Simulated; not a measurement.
# CsC8: a trial structure relaxed, part 2 of 2

Where does CsC8 go from the start given, structure listed in a database for this formula (P6/mmm, No. 191)?

DFT r2SCAN, scalar-relativistic, plane waves, PAW.

## 3. Relaxing cell and atoms

The input, input.yaml:

```yaml
crystal:
  lattice:
    - [4.9511964648, 0.0, 0.0]
    - [-2.4755982324, 4.2878619176, 0.0]
    - [0.0, 0.0, 6.0382792167]
  atoms:
    - { symbol: Cs, position: [0.0, 0.0, 0.5] }
    - { symbol: C, position: [0.16647002, 0.33294003, 0.0] }
    - { symbol: C, position: [0.83352998, 0.16647002, 0.0] }
    - { symbol: C, position: [0.33294003, 0.16647002, 0.0] }
    - { symbol: C, position: [0.66705997, 0.83352998, 0.0] }
    - { symbol: C, position: [0.16647002, 0.83352998, 0.0] }
    - { symbol: C, position: [0.83352998, 0.66705997, 0.0] }
    - { symbol: C, position: [0.33333333, 0.66666667, 0.0] }
    - { symbol: C, position: [0.66666667, 0.33333333, 0.0] }
basis:
  ecutwfc: 500
kpoints:
  mp_grid: { grid: [12, 12, 6] }
hamiltonian:
  xc: r2scan
scf:
  occupations: { method: gaussian, width: 0.1 }
output:
  forces: true
  stress: true
  eigenvalues: true
relax:
  adjacent_minimum: "off"
  f_tol: 0.01
  max_steps: 80
  cell: { stress_tol: 0.05 }
```

Command:

```
dft run input.yaml --threads 1 --pin off --max-ram 2560MiB --backend cpu --events-out ev --progress --plain --runs-dir out
```

Standard output:

```text
Warning: RAYON_NUM_THREADS=1 ignored (pool sized by the plan → 1); use --threads N
Engine: dft, x86_64-unknown-linux-gnu
Pseudopotentials: kind: paw
Pseudopotential: Cs, paw, valence charge 9, recommended cutoff 500 eV (meta_gga), Cs.paw
Pseudopotential: C, paw, valence charge 4, recommended cutoff 500 eV (meta_gga), C.paw
Functional definition: r2SCAN
  parameter k0 = 0.174
  parameter k1 = 0.065
  parameter a1 = 4.9479
  exchange = r2scan_x(k0 = k0, k1 = k1, a1 = a1)
  correlation = r2scan_c
Crystal: 9 atoms, lattice volume = 128.193 Å³
Basis set: ecut = 500 eV, 3197 PW (Γ), exchange–correlation on 160×160×180 points (64 copies of the dense FFT grid, shifted against one another)
Bands: 30, of which v1, the nominal top of the filled ones, is band 21 counted from 1 (20 counted from 0)
Symmetry: 24 space group operations
Space group: P6/mmm (ITA 191), of the structure as read, at distance tolerance 5.0e-5 Å
k-points: 76 of 864
Non-local potential: Cs, projectors of the file, l = 0: 3, l = 1: 2, l = 2: 2, l = 3: 2
Non-local potential: C, projectors of the file, l = 0: 2, l = 1: 2, l = 2: 1
PAW form: soft (Blöchl's): semilocal exchange-correlation on the pseudo side does not see the compensation charge
PAW frozen core: Cs, regenerated for the run's functional (the file was generated under x = pbe(κ = 0.804, μ = 0.2195149727645171), c = pbe(β = 0.06672455060314922))
PAW frozen core: C, regenerated for the run's functional (the file was generated under x = pbe(κ = 0.804, μ = 0.2195149727645171), c = pbe(β = 0.06672455060314922))
PAW one-centre angular grid: Cs, 302 points (default); XC on 160 Gauss nodes
PAW one-centre angular grid: C, 302 points (default); XC on 239 of its mesh's 2573 points in the sphere
Initial density: superposition of atomic densities (neutral atoms: chi_scale 0, normalization atom), corrected by the library's trained network
Initial wavefunctions: pseudopotential atomic-orbital guess
Functional: x = r2scan, c = r2scan; τ floored in thin density (d = 2e-4 eV/Å³)
SCF iter   1: F=—  HF=-7699.823296 eV  |F-HF|=—  |Δ(HF+E_count)|=         —  Δρ=6.49e-3  dr2=7.25e-2  dr2_τ=1.67e0  ethr=1.77e-3  ⟨swp⟩=8.7  Hψ=13162  notcnv=0  defer=8
preconditioner: auto → LDOS  [metal: Δε(μ)=0.013 eV  Ē_g=14.406 eV  σ=0.100 eV  W_gap=0.07  n_scr=22 (ndim 8)  ℏωp=20.5 eV  f_vac=0.151  D(μ)=1.60/eV (n_scr^D=8)  β→1.0]
SCF iter   2: F=—  HF=-7699.960051 eV  |F-HF|=—  |Δ(HF+E_count)|=   1.37e-1  Δρ=1.83e-3  dr2=5.57e-3  dr2_τ=5.31e-4  ethr=1.77e-4  ⟨swp⟩=2.3  Hψ=4940  notcnv=0  defer=258
SCF iter   3: F=—  HF=-7699.960240 eV  |F-HF|=—  |Δ(HF+E_count)|=   1.89e-4  Δρ=5.54e-4  dr2=9.92e-4  dr2_τ=2.92e-5  ethr=1.36e-5  ⟨swp⟩=2.0  Hψ=3721  notcnv=0  defer=258
SCF iter   4: F=—  HF=-7699.960081 eV  |F-HF|=—  |Δ(HF+E_count)|=   1.59e-4  Δρ=1.26e-4  dr2=1.53e-5  dr2_τ=9.45e-7  ethr=2.42e-6  ⟨swp⟩=2.0  Hψ=3579  notcnv=0  defer=258
SCF iter   5: F=—  HF=-7699.960158 eV  |F-HF|=—  |Δ(HF+E_count)|=   7.70e-5  Δρ=3.03e-5  dr2=1.45e-6  dr2_τ=1.34e-7  ethr=3.73e-8  ⟨swp⟩=2.0  Hψ=3619  notcnv=0  defer=258
SCF iter   6: F=-7699.960158 eV  HF=-7699.960158 eV  |F-HF|=5.07e-9  |Δ(HF+E_count)|=   2.38e-7  Δρ=5.94e-6  dr2=4.97e-8  dr2_τ=6.95e-9  ethr=2.44e-10  ⟨swp⟩=11.4  Hψ=14409  notcnv=0
SCF 1 converged in 6 iterations: F = -7699.960158 eV  dr2 = 4.97e-8
relax step   1: F+E_penalty+E_count = -7699.96015763 eV  Δ(F+E_penalty+E_count) = +0.000e0 eV  max|allowed force component| = 3.078e-2 eV/Å  Δτ_max = 0.0000 Å  P = +0.025 GPa  Ω = 128.193 Å³  (6 SCF iters, dr2 threshold 1.00e-7 eV, accepted)
Crystal: 9 atoms, lattice volume = 128.110 Å³
Initial density: handed on by an earlier stage of this run
Initial wavefunctions: those handed on with the density
iter 1 solved again at ethr=8.92e-8 eV; its pass at ethr=3.10e-3 eV (dr2=3.66e-5 eV) is discarded
SCF iter   1: F=—  HF=-7699.960199 eV  |F-HF|=—  |Δ(HF+E_count)|=         —  Δρ=1.13e-4  dr2=3.41e-5  dr2_τ=1.34e-5  ethr=8.92e-8  ⟨swp⟩=2.0  Hψ=12682  notcnv=0
preconditioner: auto → LDOS  [metal: Δε(μ)=0.031 eV  Ē_g=14.319 eV  σ=0.100 eV  W_gap=0.17  n_scr=22 (ndim 8)  ℏωp=20.5 eV  f_vac=0.167  D(μ)=1.95/eV (n_scr^D=8)  β→1.0]
SCF iter   2: F=—  HF=-7699.960224 eV  |F-HF|=—  |Δ(HF+E_count)|=   2.50e-5  Δρ=4.08e-5  dr2=4.86e-6  dr2_τ=4.32e-7  ethr=8.31e-8  ⟨swp⟩=2.1  Hψ=3408  notcnv=0
SCF iter   3: F=—  HF=-7699.960224 eV  |F-HF|=—  |Δ(HF+E_count)|=   2.73e-7  Δρ=2.15e-5  dr2=8.47e-7  dr2_τ=1.51e-7  ethr=1.18e-8  ⟨swp⟩=2.0  Hψ=3546  notcnv=0
SCF iter   4: F=-7699.960224 eV  HF=-7699.960224 eV  |F-HF|=5.14e-9  |Δ(HF+E_count)|=   1.16e-7  Δρ=1.68e-6  dr2=2.95e-9  dr2_τ=4.29e-10  ethr=1.44e-10  ⟨swp⟩=4.8  Hψ=10628  notcnv=0
SCF 2 converged in 4 iterations: F = -7699.960224 eV  dr2 = 2.95e-9
relax step   2: F+E_penalty+E_count = -7699.96022395 eV  Δ(F+E_penalty+E_count) = -6.631e-5 eV  max|allowed force component| = 1.226e-2 eV/Å  Δτ_max = 0.0003 Å  P = +0.015 GPa  Ω = 128.110 Å³  energy of the carried Pulay correction = +1.650e-5 eV  (4 SCF iters, dr2 threshold 5.92e-8 eV, accepted)
Crystal: 9 atoms, lattice volume = 128.115 Å³
iter 1 solved again at ethr=9.66e-9 eV; its pass at ethr=3.10e-3 eV (dr2=3.96e-6 eV) is discarded
SCF iter   1: F=—  HF=-7699.960230 eV  |F-HF|=—  |Δ(HF+E_count)|=         —  Δρ=5.30e-5  dr2=3.30e-6  dr2_τ=3.05e-6  ethr=9.66e-9  ⟨swp⟩=2.0  Hψ=11669  notcnv=0
preconditioner: auto → LDOS  [metal: Δε(μ)=0.030 eV  Ē_g=14.315 eV  σ=0.100 eV  W_gap=0.16  n_scr=22 (ndim 8)  ℏωp=20.5 eV  f_vac=0.167  D(μ)=1.97/eV (n_scr^D=8)  β→1.0]
SCF iter   2: F=—  HF=-7699.960230 eV  |F-HF|=—  |Δ(HF+E_count)|=   1.70e-7  Δρ=2.15e-5  dr2=8.52e-7  dr2_τ=1.50e-7  ethr=8.04e-9  ⟨swp⟩=2.5  Hψ=4230  notcnv=0
SCF iter   3: F=—  HF=-7699.960230 eV  |F-HF|=—  |Δ(HF+E_count)|=   2.42e-7  Δρ=2.85e-6  dr2=1.98e-8  dr2_τ=1.03e-9  ethr=2.08e-9  ⟨swp⟩=2.0  Hψ=3519  notcnv=0
SCF iter   4: F=-7699.960230 eV  HF=-7699.960230 eV  |F-HF|=3.05e-10  |Δ(HF+E_count)|=   4.04e-9  Δρ=7.05e-7  dr2=1.72e-9  dr2_τ=1.34e-10  ethr=2.29e-11  ⟨swp⟩=5.2  Hψ=8070  notcnv=0
SCF 3 converged in 4 iterations: F = -7699.960230 eV  dr2 = 1.72e-9
relax step   3: F+E_penalty+E_count = -7699.96022988 eV  Δ(F+E_penalty+E_count) = -5.933e-6 eV  max|allowed force component| = 8.989e-5 eV/Å  Δτ_max = 0.0002 Å  P = -0.001 GPa  Ω = 128.115 Å³  energy of the carried Pulay correction = +1.548e-5 eV  (4 SCF iters, dr2 threshold 9.40e-9 eV, accepted)
Initial wavefunctions: pseudopotential atomic-orbital guess (no wavefunctions were taken with the density)
iter 1 solved again at ethr=2.36e-7 eV; its pass at ethr=3.10e-3 eV (dr2=9.67e-5 eV) is discarded
SCF iter   1: F=—  HF=-7699.960165 eV  |F-HF|=—  |Δ(HF+E_count)|=         —  Δρ=1.88e-6  dr2=1.39e-9  dr2_τ=2.39e-10  ethr=2.36e-7  ⟨swp⟩=3.1  Hψ=19608  notcnv=0
eigensolver tolerance schedule: the retry pair's looser diagonalisation over-reported the residual by 69513.21 of it (diagonalisation noise at an unbounded share of the residual, at the tolerance the schedule requests for it); recorded, not acted on — ethr = c·dr2/N_el stays at c = 1.0e-1
preconditioner: auto → LDOS  [metal: Δε(μ)=0.029 eV  Ē_g=14.316 eV  σ=0.100 eV  W_gap=0.16  n_scr=22 (ndim 8)  ℏωp=20.5 eV  f_vac=0.167  D(μ)=1.97/eV (n_scr^D=8)  β→1.0]
SCF iter   2: F=—  HF=-7699.960223 eV  |F-HF|=—  |Δ(HF+E_count)|=   5.88e-5  Δρ=4.60e-7  dr2=4.45e-10  dr2_τ=1.65e-11  ethr=3.39e-12  ⟨swp⟩=4.3  Hψ=6598  notcnv=0
SCF iter   3: F=-7699.960223 eV  HF=-7699.960223 eV  |F-HF|=1.73e-11  |Δ(HF+E_count)|=  2.73e-12  Δρ=1.35e-7  dr2=6.79e-11  dr2_τ=1.59e-12  ethr=1.00e-12  ⟨swp⟩=7.2  Hψ=11624  notcnv=0
the search or the solves at the SCF's close seem to have found levels that the self-consistency loop had missed (the run counts 1). By its estimate they hold under 1e-12 electrons; where the run keeps them, the occupations were computed again with them
SCF 4 converged in 3 iterations: F = -7699.960223 eV  dr2 = 6.79e-11
relax step   4: F+E_penalty+E_count = -7699.96022333 eV  Δ(F+E_penalty+E_count) = +6.547e-6 eV  max|allowed force component| = 9.402e-5 eV/Å  Δτ_max = 0.0000 Å  P = -0.001 GPa  Ω = 128.115 Å³  stress off target by 1.15e-2 GPa  SCF on the basis re-selected at this cell (its energy is not comparable with the rows above)  (3 SCF iters)
basis re-selected at this cell: Δ(F+E_penalty+E_count) = +6.547e-6 eV, ΔP = +0.000 GPa vs the last step (what re-selecting the basis moved, of the pressure what is left beyond the Pulay correction that the steps carried, after the strain that the cell walked since its last selection, with what the two solves' SCF thresholds leave and, on support functions, any second-order correction that the steps lacked; it is no measure of the basis error at this ecutwfc). This SCF's stress stands 1.15e-2 GPa from its target on what of the cell is left free (relax.cell.stress_tol is 5.00e-2 GPa) and its largest allowed force component is 9.40e-5 eV/Å (relax.f_tol is 1.00e-2 eV/Å): within both
SCF converged after 3 iterations
Free energy (F): -7699.960223 eV
Harris-Foulkes:  -7699.960223 eV  (|F-HF|=1.73e-11)
Internal energy: -7699.950388 eV  (E = F + TS)
E sigma→0 (E₀):  -7699.955306 eV
Entropy (-TS):   -0.009835 eV (-1.093 meV/atom)
Fermi energy:    7.545652 eV
--- Per-component energies (eV) ---
  E_band       = -152.443987
  E_kinetic    = 873.118153
  E_local      = -2403.331405  (includes V_loc(G=0)·N_el)
  E_nonlocal   = 243.364870
  E_hartree    = 917.869468
  E_xc         = -542.268142
  E_vxc        = -663.767283  (∫ρ·V_xc dr)
  E_paw        = -5900.096101  (= ΣΔE_a)
  E_vpaw       = -73.520380  (= ΣTr[D̂ρ^β])
  E_aug_tail   = 0.000041  (compensation charges beyond the density's cutoff)
  E_vtau       = 35.953366  (kinetic-family band-sum trace: ∫τ·v_τ [+ j·A + Jᵃ·Aᵃ] dr)
  E_ewald      = -888.458961
  E_core_change = -0.148311  (= ΣΔE_core)
  E_smearing   = -0.009835  (= −TS)
  E_closure    = -0.000000  (closes the sum)
  Σ components = -7699.960223   (vs F -7699.960223, Δ=0.00e0)
--- Forces (eV/Å), atoms counted from 1 ---
  atom   1  Cs     0.00000000    -0.00000000     0.00000000
  atom   2  C      0.00000000     0.00009402    -0.00000000
  atom   3  C     -0.00008143     0.00004701     0.00000000
  atom   4  C      0.00008143     0.00004701     0.00000000
  atom   5  C     -0.00008143    -0.00004701    -0.00000000
  atom   6  C      0.00008143    -0.00004701    -0.00000000
  atom   7  C      0.00000000    -0.00009402     0.00000000
  atom   8  C      0.00000000     0.00000000     0.00000000
  atom   9  C      0.00000000    -0.00000000    -0.00000000
  max |Σ_I F_I| component: 9.25e-17 eV/Å
--- Stress (GPa, compression-positive) ---
        0.004161       0.000000      -0.000000
        0.000000       0.004161      -0.000000
       -0.000000      -0.000000      -0.011529
  P = ⅓ Tr σ = -0.0011 GPa (-0.011 kbar)
--- Band table (eV; the first three rows and the last of 76) ---
  k-point 0: bands = ["-16.9891", "-14.2034", "-8.8464", "-8.8464", "-8.7208", "-7.5401", "-7.4601", "-7.4601", "-4.0497", "-3.3691", "-3.3691", "-0.8949", "-0.2773", "-0.2498", "-0.2498", "3.2858", "3.2858", "3.4407", "3.4407", "3.8187", "7.2164", "7.8299", "7.8299", "8.0803", "10.5831", "10.5831", "12.0709", "13.4039", "13.6521", "13.6521"]
  k-point 1: bands = ["-16.9843", "-14.2155", "-8.8441", "-8.8441", "-8.7207", "-7.5552", "-7.4600", "-7.4600", "-3.8870", "-3.3866", "-3.3866", "-1.0910", "-0.2773", "-0.2504", "-0.2504", "3.2859", "3.2859", "3.5102", "3.5102", "3.8109", "7.2585", "7.7500", "7.7500", "8.0495", "10.7877", "10.7877", "12.2942", "13.2267", "13.2267", "13.5590"]
  k-point 2: bands = ["-16.9746", "-14.2399", "-8.8394", "-8.8394", "-8.7205", "-7.5835", "-7.4596", "-7.4596", "-3.4818", "-3.4210", "-3.4210", "-1.5602", "-0.2773", "-0.2514", "-0.2514", "3.2859", "3.2859", "3.6534", "3.6534", "3.7954", "7.0872", "7.6105", "7.6105", "8.4265", "11.2119", "11.2119", "11.9361", "12.5605", "12.5605", "13.7675"]
  k-point 75: bands = ["-16.9503", "-12.2945", "-12.1511", "-12.1511", "-6.9909", "-6.9909", "-4.5761", "-3.6582", "-3.6582", "-3.1381", "-1.8306", "-1.8306", "-1.7528", "-0.2685", "-0.2491", "-0.2491", "0.4053", "0.7090", "0.7090", "6.1254", "6.1254", "10.3037", "10.3037", "10.4874", "10.4874", "11.8187", "12.7959", "12.7959", "13.0008", "14.9272"]
--- Relaxed structure (3 steps of the walk, 3 accepted, 1 SCFs on fresh bases) ---
  F+E_penalty+E_count = -7699.96022333 eV   max|allowed force component| = 9.402e-5 eV/Å   (the final SCF, on the basis selected at the relaxed cell)
  cell:  # Å, volume = 128.1149 Å³
    - [4.951683579794055, 0.0, 0.0]
    - [-2.4758417898970273, 4.288283771603921, 0.0]
    - [0.0, 0.0, 6.033416844619387]
  atoms:
    - { symbol: Cs, position: [5.141717423535808e-22, -1.4047433239262606e-21, 0.5] }
    - { symbol: C, position: [0.1665196705072103, 0.3330393410144206, 0.0] }
    - { symbol: C, position: [0.8334803294927896, 0.1665196705072103, 0.0] }
    - { symbol: C, position: [0.3330393410144207, 0.1665196705072103, 0.0] }
    - { symbol: C, position: [0.6669606589855793, 0.8334803294927895, 0.0] }
    - { symbol: C, position: [0.16651967050721028, 0.8334803294927895, 0.0] }
    - { symbol: C, position: [0.8334803294927895, 0.6669606589855793, 0.0] }
    - { symbol: C, position: [0.33333333333333326, 0.6666666666666665, 0.0] }
    - { symbol: C, position: [0.6666666666666666, 0.33333333333333326, 0.0] }
```

Run time: 58 s. Hardware: 1 thread of Intel Xeon 6975P-C (Granite Rapids), shared host; peak memory 0.92 GiB.

Step by step:

| step | E - E(step 1) (eV/cell) | largest force component (eV/Å) | pressure (GPa) | volume (Å³) |
| --- | --- | --- | --- | --- |
| 1 | 0.0000 | 0.0308 | 0.03 | 128.19 |
| 2 | -0.0001 | 0.0123 | 0.02 | 128.11 |
| 3 | -0.0001 | 0.0001 | 0.00 | 128.11 |
| 4 | -0.0001 | 0.0001 | 0.00 | 128.11 |

Step 1 is the start. Step 4 repeats the geometry before it on a plane-wave basis chosen anew for that cell, so its energy need not be comparable with the rows above.

|  | before | after | change |
| --- | --- | --- | --- |
| a (Å) | 4.951 | 4.952 | 0.0 % |
| b (Å) | 4.951 | 4.952 | 0.0 % |
| c (Å) | 6.038 | 6.033 | -0.1 % |
| volume (Å³/atom) | 14.24 | 14.23 | -0.1 % |
| shortest distance (Å) | 1.428 | 1.428 | 0.0 % |
| space group (0.01 Å) | P6/mmm | P6/mmm | same |

Forces and stress were held to the start's 24 operations: a distortion of lower symmetry was not tested.

## 4. Results

The summary covers parts 1 to 2. Changes of volume or cell count from the first structure of part 1.

Formation energies count from the elements, computed with the same settings in runs not shown here.

```
                          quantity                                                                       value
                              cell  a = 4.952 Å, b = 4.952 Å, c = 6.033 Å, α = 90.00°, β = 90.00°, γ = 120.00°
                       space group                                                            P6/mmm (No. 191)
                            volume                                                               14.23 Å³/atom
                   gap on the mesh                                                                none (metal)
formation energy from the elements                                                              -0.076 eV/atom
```

**Reading.** The space group stayed P6/mmm, and from the first guess the volume went from 14.24 to 14.23 Å³/atom. With -0.08 eV/atom it lies under the elements, which doesn't yet make it stable against other compounds of them.
